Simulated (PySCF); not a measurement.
# Nonane (C₉H₂₀): NMR shifts in solvents

Aim: compute the NMR shifts of Nonane (C₉H₂₀) (`CCCCCCCCC`), and see what a dielectric continuum does where one was used.

The runs use PySCF 2.14.0, with density-fitted response routines of our own; the level of theory stands in each step. All values are computed, except where a source is named. Atoms count from 0, in the outputs and in this text.

**Experimental background.**

RSC Adv. 2025, Origin of 13C NMR chemical shifts elucidated based on molecular orbital theory (ESI) reports: 13C shift of C4 against TMS 29.8 ppm.

The runs below are set against these values where they give the same quantity.

### Step 1. The starting structure

29 atoms, charge 0, multiplicity 1; geometry from: GFN2-xTB. The atoms were then displaced at random by about 0.01 Å, so the start is not that level's minimum.

Bonds of the start (Å): C0–C1 1.51, C1–C2 1.51, C2–C3 1.57, C3–C4 1.50, C4–C5 1.52, C5–C6 1.54, C6–C7 1.54, C7–C8 1.51, C0–H9 1.11, C0–H10 1.11, C0–H11 1.06, C1–H12 1.09, C1–H13 1.10, C2–H14 1.10, C2–H15 1.08, C3–H16 1.10, C3–H17 1.08, C4–H18 1.10, C4–H19 1.09, C5–H20 1.09, C5–H21 1.11, C6–H22 1.07, C6–H23 1.09, C7–H24 1.10, C7–H25 1.07, C8–H26 1.08, C8–H27 1.08, C8–H28 1.10.

### Step 2. Geometry optimisation at PBE0-D3(BJ)/def2-SVP

What the job is given:

```
{"job": {"xc": "PBE0", "basis": "def2-SVP", "d3": "d3bj", "grid": 1, "shake": 0.01, "kind": "geom"}, "charge": 0, "multiplicity": 1}
C     -4.941180    -0.048110     0.047190
C     -3.643940     0.183260    -0.684550
C     -2.463150    -0.178190     0.186810
C     -1.081450     0.033350    -0.532320
C      0.079850    -0.341700     0.334670
C      1.406150    -0.119520    -0.382330
C      2.610620    -0.490960     0.504070
C      3.962040    -0.393480    -0.222190
C      4.315090     1.027200    -0.607890
H     -5.008820     0.590000     0.949130
H     -5.807090     0.241290    -0.589620
H     -5.067840    -1.062570     0.344840
H     -3.646790    -0.413310    -1.597450
H     -3.571830     1.235910    -0.982080
H     -2.465010     0.425510     1.100870
H     -2.528060    -1.206970     0.510620
H     -1.029260     1.087610    -0.838710
H     -1.108790    -0.574440    -1.428790
H      0.065420     0.266720     1.254470
H     -0.025560    -1.374250     0.655350
H      1.466520     0.920770    -0.697020
H      1.437640    -0.759390    -1.292380
H      2.474650    -1.500790     0.842830
H      2.611540     0.170940     1.371070
H      3.939710    -1.048770    -1.100260
H      4.711650    -0.773050     0.447880
H      3.625600     1.386410    -1.360310
H      4.298740     1.692810     0.245830
H      5.323820     1.037600    -1.054650
```

Launch:

```bash
OMP_NUM_THREADS=1 python probes_run.py task.json out
```

The driver reads the jobs from task.json and runs them one after another.

The log of the run:

```text
step   0  E = -354.33803363  max force = 0.037629
step   1  E = -354.34607547  max force = 0.006978
step   2  E = -354.34629976  max force = 0.001113
step   3  E = -354.34631226  max force = 0.000238
optimisation converged
```

It took 3.6 min on 1 thread of AMD EPYC, shared host; peak memory 1 GiB.

Step by step:

```tsv
step	energy from step 0 (eV)	largest force component (eV/Å)
0	0.0000	1.9350
1	-0.2188	0.3588
2	-0.2249	0.0572
3	-0.2253	0.0122
```

Close pairs (by a distance rule), those that changed most:

```tsv
bond	before (Å)	after (Å)	change (Å)
C2–C3	1.572	1.522	-0.050
C0–H11	1.065	1.102	+0.037
C6–H22	1.074	1.104	+0.030
C7–H25	1.075	1.103	+0.028
C2–H15	1.080	1.105	+0.025
C3–C4	1.497	1.522	+0.025
C3–H17	1.083	1.105	+0.022
C8–H27	1.083	1.102	+0.020
```

The end geometry stands in the next job.

```tsv
at the end point	value
point group (found at 0.08 Å tolerance)	C1
rotational constants (GHz, main isotopes)	6.488, 0.378, 0.369
dipole moment (D)	0.04
```

### Step 3. Nuclear shieldings: PBE0/pcSseg-1 in chloroform

What the job is given:

```
{"job": {"kind": "nmr", "xc": "PBE0", "basis": "pcSseg-1", "solvent": "chloroform", "pop": true}, "charge": 0, "multiplicity": 1}
C     -4.743598    -0.034803     0.203242
C     -3.438284     0.156422    -0.551921
C     -2.205798    -0.206406     0.265008
C     -0.895107    -0.046740    -0.492040
C      0.335213    -0.411847     0.325851
C      1.647103    -0.244244    -0.427042
C      2.872085    -0.613465     0.399643
C      4.202409    -0.507789    -0.340606
C      4.568833     0.900497    -0.786433
H     -4.771140     0.581090     1.116840
H     -5.614602     0.241506    -0.410535
H     -4.875472    -1.083858     0.513064
H     -3.451168    -0.449117    -1.475515
H     -3.353220     1.205505    -0.887250
H     -2.177716     0.414975     1.178922
H     -2.297776    -1.249316     0.619746
H     -0.801585     0.996319    -0.845940
H     -0.923819    -0.668402    -1.405315
H      0.360127     0.204186     1.243421
H      0.244236    -1.456821     0.674409
H      1.728456     0.799644    -0.776765
H      1.625281    -0.864641    -1.342126
H      2.750550    -1.646653     0.769088
H      2.905491     0.023087     1.303129
H      4.181384    -1.178788    -1.217987
H      5.001063    -0.897625     0.312677
H      3.852299     1.301081    -1.520016
H      4.587335     1.596010     0.068554
H      5.564204     0.925928    -1.255779
```

With the program's defaults for keys left out, this is: GIAO PBE0/pcSseg-1 NMR shielding, non-relativistic, IEF-PCM chloroform.

The log of the run:

```text
coarse grid: 22176 points
cycle   1  E = -354.3978322221  dE =  4.856e-01  |g| = 5.022e-01  |ddm| = 4.437e+00
cycle   2  E = -354.3882025665  dE =  9.630e-03  |g| = 5.539e-01  |ddm| = 9.522e-01
cycle   3  E = -354.4706307166  dE = -8.243e-02  |g| = 2.063e-02  |ddm| = 4.886e-01
cycle   4  E = -354.4707000313  dE = -6.931e-05  |g| = 1.086e-02  |ddm| = 2.630e-02
cycle   5  E = -354.4707240566  dE = -2.403e-05  |g| = 4.073e-03  |ddm| = 1.132e-02
cycle   6  E = -354.4707280658  dE = -4.009e-06  |g| = 3.745e-04  |ddm| = 3.337e-03
final grid: 208312 points
cycle   7  E = -354.5272149034  dE = -5.823e-05  |g| = 1.038e-02  |ddm| = 3.555e-02
cycle   8  E = -354.5272081219  dE =  6.781e-06  |g| = 1.162e-02  |ddm| = 1.878e-02
cycle   9  E = -354.5272438448  dE = -3.572e-05  |g| = 2.214e-04  |ddm| = 9.763e-03
cycle  10  E = -354.5272438517  dE = -6.918e-09  |g| = 1.402e-04  |ddm| = 3.198e-04
cycle  11  E = -354.5272438563  dE = -4.533e-09  |g| = 3.197e-05  |ddm| = 1.314e-04
cycle  12  E = -354.5272438565  dE = -2.493e-10  |g| = 4.255e-06  |ddm| = 3.038e-05
converged SCF energy = -354.5272438565

GIAO shielding tensors (ppm)
atom      isotropic    diamagn.    paramagn.     s11        s22        s33       span
  0 C      168.242     241.669     -73.428    156.436    161.605    186.684     30.248
  1 C      157.624     246.372     -88.748    145.137    155.433    172.302     27.165
  2 C      148.096     250.653    -102.557    127.511    144.098    172.678     45.168
  3 C      149.645     251.604    -101.959    129.741    146.377    172.817     43.076
  4 C      149.580     251.816    -102.236    129.923    146.042    172.775     42.852
  5 C      153.132     251.827     -98.695    132.899    155.827    170.671     37.772
  6 C      150.604     247.762     -97.158    138.201    147.135    166.477     28.276
  7 C      159.538     244.392     -84.853    153.136    155.253    170.226     17.090
  8 C      170.492     245.055     -74.562    156.565    170.047    184.865     28.300
  9 H       30.348      26.842       3.506     26.173     28.656     36.217     10.044
 10 H       30.066      23.603       6.463     25.422     27.253     37.524     12.102
 11 H       30.356      26.579       3.778     26.191     28.640     36.238     10.047
 12 H       30.069      30.986      -0.917     24.960     30.538     34.709      9.749
 13 H       30.038      31.256      -1.218     24.964     30.433     34.716      9.751
 14 H       30.160      34.825      -4.665     25.411     31.543     33.527      8.116
 15 H       30.186      34.639      -4.453     25.383     31.603     33.572      8.189
 16 H       30.105      35.803      -5.698     25.017     31.927     33.372      8.355
 17 H       30.115      35.559      -5.444     25.101     31.808     33.437      8.337
 18 H       30.183      36.118      -5.934     25.079     31.929     33.542      8.463
 19 H       30.124      35.818      -5.694     25.073     31.762     33.536      8.463
 20 H       29.849      35.804      -5.955     23.900     31.790     33.855      9.955
 21 H       30.448      35.215      -4.767     25.389     31.827     34.127      8.738
 22 H       29.863      32.417      -2.554     24.475     30.476     34.639     10.164
 23 H       30.205      32.953      -2.749     25.639     30.602     34.373      8.734
 24 H       30.054      29.109       0.945     25.669     29.055     35.437      9.769
 25 H       29.754      26.622       3.133     24.212     28.531     36.520     12.307
 26 H       30.109      30.004       0.105     25.031     30.424     34.873      9.843
 27 H       30.641      28.190       2.451     26.764     28.548     36.610      9.846
 28 H       30.192      23.980       6.212     25.667     27.277     37.630     11.963
```

Wall time 2.2 min (1 thread of AMD EPYC, shared host); peak memory 1.4 GiB.

Shifts follow as δ = σ(reference) − σ, with reference shieldings (ppm) from runs at the same level and on the same kind of geometry: 1H TMS 31.25, 13C TMS 185.2. The references are single molecules in the same continuum. Atoms listed in one row are averaged.

```tsv
atoms	environment	σ (ppm)	δ (ppm)	measured
C2, C6	sp3 CH2	149.4	35.8	–
C4	sp3 CH2	149.6	35.6	29.8
C3, C5	sp3 CH2	151.4	33.8	–
C1, C7	sp3 CH2	158.6	26.6	–
C0, C8	methyl carbon	169.4	15.8	–
H12, H13, H24, H25	hydrogen on an sp3 CH2	29.98	1.27	–
H14, H15, H22, H23	hydrogen on an sp3 CH2	30.10	1.14	–
H16, H17, H20, H21	hydrogen on an sp3 CH2	30.13	1.12	–
H18, H19	hydrogen on an sp3 CH2	30.15	1.09	–
H9, H10, H11, H26, H27, H28	hydrogen on a methyl carbon	30.29	0.96	–
```

Measured data from: unspecified (compiled from literature); RSC Adv. 2025, Origin of 13C NMR chemical shifts elucidated based on molecular orbital theory (ESI), against TMS.

Charges from the same density, by scheme (e):

```tsv
atoms	Mulliken	IAO	Hirshfeld	ESP fit
C0, C8	-0.29	-0.41	-0.12	-0.35
C1, C7	-0.26	-0.24	-0.06	0.17
C2, C6	-0.24	-0.24	-0.07	-0.05
C3, C5	-0.24	-0.24	-0.07	0.03
C4	-0.23	-0.24	-0.07	-0.01
```

Mayer bond orders: C0–C1 1.06, C1–C2 1.03, C2–C3 1.04, C3–C4 1.04, C4–C5 1.04, C5–C6 1.02, C6–C7 1.05, C7–C8 1.05.

### Step 4. NMR shieldings: PBE0/pcSseg-1 in cyclohexane

Settings changed since step 3:

```diff
@@ -1,2 +1,2 @@
-{"job": {"kind": "nmr", "xc": "PBE0", "basis": "pcSseg-1", "solvent": "chloroform", "pop": true}, "charge": 0, "multiplicity": 1}
+{"job": {"kind": "nmr", "xc": "PBE0", "basis": "pcSseg-1", "solvent": "cyclohexane", "pop": false}, "charge": 0, "multiplicity": 1}
 C     -4.743598    -0.034803     0.203242
```

Level: GIAO PBE0/pcSseg-1 NMR shielding, non-relativistic, IEF-PCM cyclohexane.

The log of the run:

```text
coarse grid: 22176 points
cycle   1  E = -354.3966316551  dE =  4.866e-01  |g| = 5.048e-01  |ddm| = 4.437e+00
cycle   2  E = -354.3852910351  dE =  1.134e-02  |g| = 5.621e-01  |ddm| = 9.695e-01
cycle   3  E = -354.4702163563  dE = -8.493e-02  |g| = 2.175e-02  |ddm| = 5.024e-01
cycle   4  E = -354.4702934193  dE = -7.706e-05  |g| = 1.145e-02  |ddm| = 2.874e-02
cycle   5  E = -354.4703203618  dE = -2.694e-05  |g| = 4.203e-03  |ddm| = 1.218e-02
cycle   6  E = -354.4703246094  dE = -4.248e-06  |g| = 4.367e-04  |ddm| = 3.530e-03
final grid: 208312 points
cycle   7  E = -354.5268171595  dE = -5.792e-05  |g| = 1.043e-02  |ddm| = 3.554e-02
cycle   8  E = -354.5268096640  dE =  7.495e-06  |g| = 1.177e-02  |ddm| = 1.907e-02
cycle   9  E = -354.5268463603  dE = -3.670e-05  |g| = 2.372e-04  |ddm| = 1.001e-02
cycle  10  E = -354.5268463689  dE = -8.621e-09  |g| = 1.405e-04  |ddm| = 3.478e-04
cycle  11  E = -354.5268463734  dE = -4.502e-09  |g| = 3.464e-05  |ddm| = 1.355e-04
cycle  12  E = -354.5268463737  dE = -2.914e-10  |g| = 4.720e-06  |ddm| = 3.357e-05
converged SCF energy = -354.5268463737

GIAO shielding tensors (ppm)
atom      isotropic    diamagn.    paramagn.     s11        s22        s33       span
  0 C      167.988     241.539     -73.551    156.223    161.367    186.375     30.153
  1 C      157.462     246.325     -88.863    145.052    155.286    172.049     26.997
  2 C      147.947     250.588    -102.641    127.468    143.972    172.399     44.931
  3 C      149.490     251.540    -102.050    129.682    146.244    172.544     42.861
  4 C      149.433     251.739    -102.306    129.874    145.919    172.508     42.634
  5 C      152.994     251.770     -98.777    132.837    155.715    170.430     37.593
  6 C      150.461     247.692     -97.232    138.138    147.002    166.242     28.104
  7 C      159.391     244.349     -84.957    153.018    155.139    170.017     16.999
  8 C      170.252     244.960     -74.708    156.333    169.831    184.592     28.259
  9 H       30.353      26.827       3.526     26.187     28.661     36.211     10.024
 10 H       30.070      23.608       6.461     25.437     27.260     37.512     12.075
 11 H       30.362      26.566       3.796     26.206     28.646     36.233     10.026
 12 H       30.076      30.979      -0.903     24.975     30.547     34.707      9.732
 13 H       30.045      31.249      -1.204     24.979     30.441     34.713      9.734
 14 H       30.168      34.819      -4.651     25.425     31.551     33.527      8.102
 15 H       30.194      34.634      -4.441     25.397     31.611     33.572      8.175
 16 H       30.113      35.797      -5.684     25.030     31.937     33.371      8.340
 17 H       30.122      35.553      -5.431     25.113     31.817     33.436      8.323
 18 H       30.187      36.106      -5.919     25.087     31.935     33.540      8.452
 19 H       30.129      35.809      -5.680     25.084     31.769     33.535      8.451
 20 H       29.862      35.803      -5.942     23.921     31.801     33.863      9.941
 21 H       30.456      35.210      -4.754     25.405     31.836     34.126      8.722
 22 H       29.868      32.411      -2.543     24.485     30.483     34.635     10.150
 23 H       30.212      32.943      -2.732     25.650     30.609     34.375      8.725
 24 H       30.060      29.103       0.958     25.681     29.064     35.436      9.755
 25 H       29.760      26.618       3.142     24.226     28.539     36.515     12.290
 26 H       30.118      29.988       0.130     25.050     30.435     34.870      9.820
 27 H       30.648      28.182       2.466     26.782     28.556     36.606      9.824
 28 H       30.193      23.996       6.197     25.679     27.284     37.617     11.937
```

Wall time 2.3 min (1 thread of AMD EPYC, shared host); peak memory 1.4 GiB.

This run: δ C2 35.6, C4 35.4, C3 33.6, C1 26.4, H12 1.27, H14 1.15 ppm (means over like atoms).

### Step 5. NMR shieldings: PBE0/pcSseg-1 in methanol

Settings changed since step 4:

```diff
@@ -1,2 +1,2 @@
-{"job": {"kind": "nmr", "xc": "PBE0", "basis": "pcSseg-1", "solvent": "cyclohexane", "pop": false}, "charge": 0, "multiplicity": 1}
+{"job": {"kind": "nmr", "xc": "PBE0", "basis": "pcSseg-1", "solvent": "methanol", "pop": false}, "charge": 0, "multiplicity": 1}
 C     -4.743598    -0.034803     0.203242
```

Level: GIAO PBE0/pcSseg-1 NMR shielding, non-relativistic, IEF-PCM methanol.

The log of the run:

```text
coarse grid: 22176 points
cycle   1  E = -354.3987933501  dE =  4.848e-01  |g| = 5.001e-01  |ddm| = 4.437e+00
cycle   2  E = -354.3905396325  dE =  8.254e-03  |g| = 5.473e-01  |ddm| = 9.386e-01
cycle   3  E = -354.4709801139  dE = -8.044e-02  |g| = 1.973e-02  |ddm| = 4.777e-01
cycle   4  E = -354.4710437937  dE = -6.368e-05  |g| = 1.035e-02  |ddm| = 2.458e-02
cycle   5  E = -354.4710654955  dE = -2.170e-05  |g| = 3.948e-03  |ddm| = 1.064e-02
cycle   6  E = -354.4710692728  dE = -3.777e-06  |g| = 3.318e-04  |ddm| = 3.173e-03
final grid: 208312 points
cycle   7  E = -354.5275511554  dE = -5.850e-05  |g| = 1.034e-02  |ddm| = 3.555e-02
cycle   8  E = -354.5275449622  dE =  6.193e-06  |g| = 1.149e-02  |ddm| = 1.853e-02
cycle   9  E = -354.5275798788  dE = -3.492e-05  |g| = 2.088e-04  |ddm| = 9.558e-03
cycle  10  E = -354.5275798846  dE = -5.779e-09  |g| = 1.391e-04  |ddm| = 3.033e-04
cycle  11  E = -354.5275798891  dE = -4.514e-09  |g| = 2.974e-05  |ddm| = 1.282e-04
cycle  12  E = -354.5275798893  dE = -2.158e-10  |g| = 3.962e-06  |ddm| = 2.804e-05
converged SCF energy = -354.5275798893

GIAO shielding tensors (ppm)
atom      isotropic    diamagn.    paramagn.     s11        s22        s33       span
  0 C      168.457     241.781     -73.324    156.615    161.806    186.949     30.333
  1 C      157.765     246.414     -88.649    145.210    155.557    172.527     27.317
  2 C      148.230     250.713    -102.483    127.547    144.206    172.936     45.388
  3 C      149.785     251.662    -101.876    129.793    146.492    173.070     43.276
  4 C      149.710     251.886    -102.176    129.964    146.145    173.021     43.057
  5 C      153.257     251.878     -98.621    132.954    155.928    170.890     37.936
  6 C      150.731     247.827     -97.096    138.254    147.250    166.688     28.434
  7 C      159.663     244.428     -84.765    153.234    155.351    170.404     17.170
  8 C      170.695     245.134     -74.439    156.762    170.230    185.094     28.332
  9 H       30.344      26.855       3.489     26.160     28.651     36.222     10.062
 10 H       30.064      23.599       6.465     25.410     27.246     37.536     12.126
 11 H       30.351      26.589       3.762     26.177     28.634     36.242     10.065
 12 H       30.064      30.992      -0.928     24.948     30.531     34.712      9.764
 13 H       30.032      31.262      -1.230     24.952     30.425     34.718      9.766
 14 H       30.154      34.831      -4.677     25.399     31.537     33.527      8.128
 15 H       30.180      34.644      -4.464     25.371     31.596     33.572      8.201
 16 H       30.099      35.809      -5.710     25.006     31.918     33.373      8.368
 17 H       30.110      35.564      -5.454     25.090     31.801     33.439      8.349
 18 H       30.181      36.129      -5.949     25.073     31.925     33.544      8.471
 19 H       30.120      35.825      -5.706     25.065     31.757     33.538      8.473
 20 H       29.837      35.804      -5.967     23.882     31.780     33.849      9.967
 21 H       30.441      35.219      -4.778     25.375     31.820     34.128      8.752
 22 H       29.860      32.423      -2.564     24.467     30.470     34.642     10.175
 23 H       30.199      32.962      -2.763     25.630     30.595     34.372      8.742
 24 H       30.048      29.114       0.934     25.658     29.048     35.438      9.780
 25 H       29.750      26.625       3.125     24.201     28.525     36.524     12.323
 26 H       30.101      30.016       0.085     25.013     30.414     34.876      9.862
 27 H       30.634      28.195       2.439     26.748     28.540     36.613      9.864
 28 H       30.191      23.967       6.224     25.657     27.273     37.642     11.985
```

It took 2 min on 1 thread of AMD EPYC, shared host; peak memory 1.4 GiB.

This run: δ C2 36.0, C4 35.8, C3 33.9, C1 26.8, H12 1.27, H14 1.14 ppm (means over like atoms).

(Part 1 of 2 ends here.)
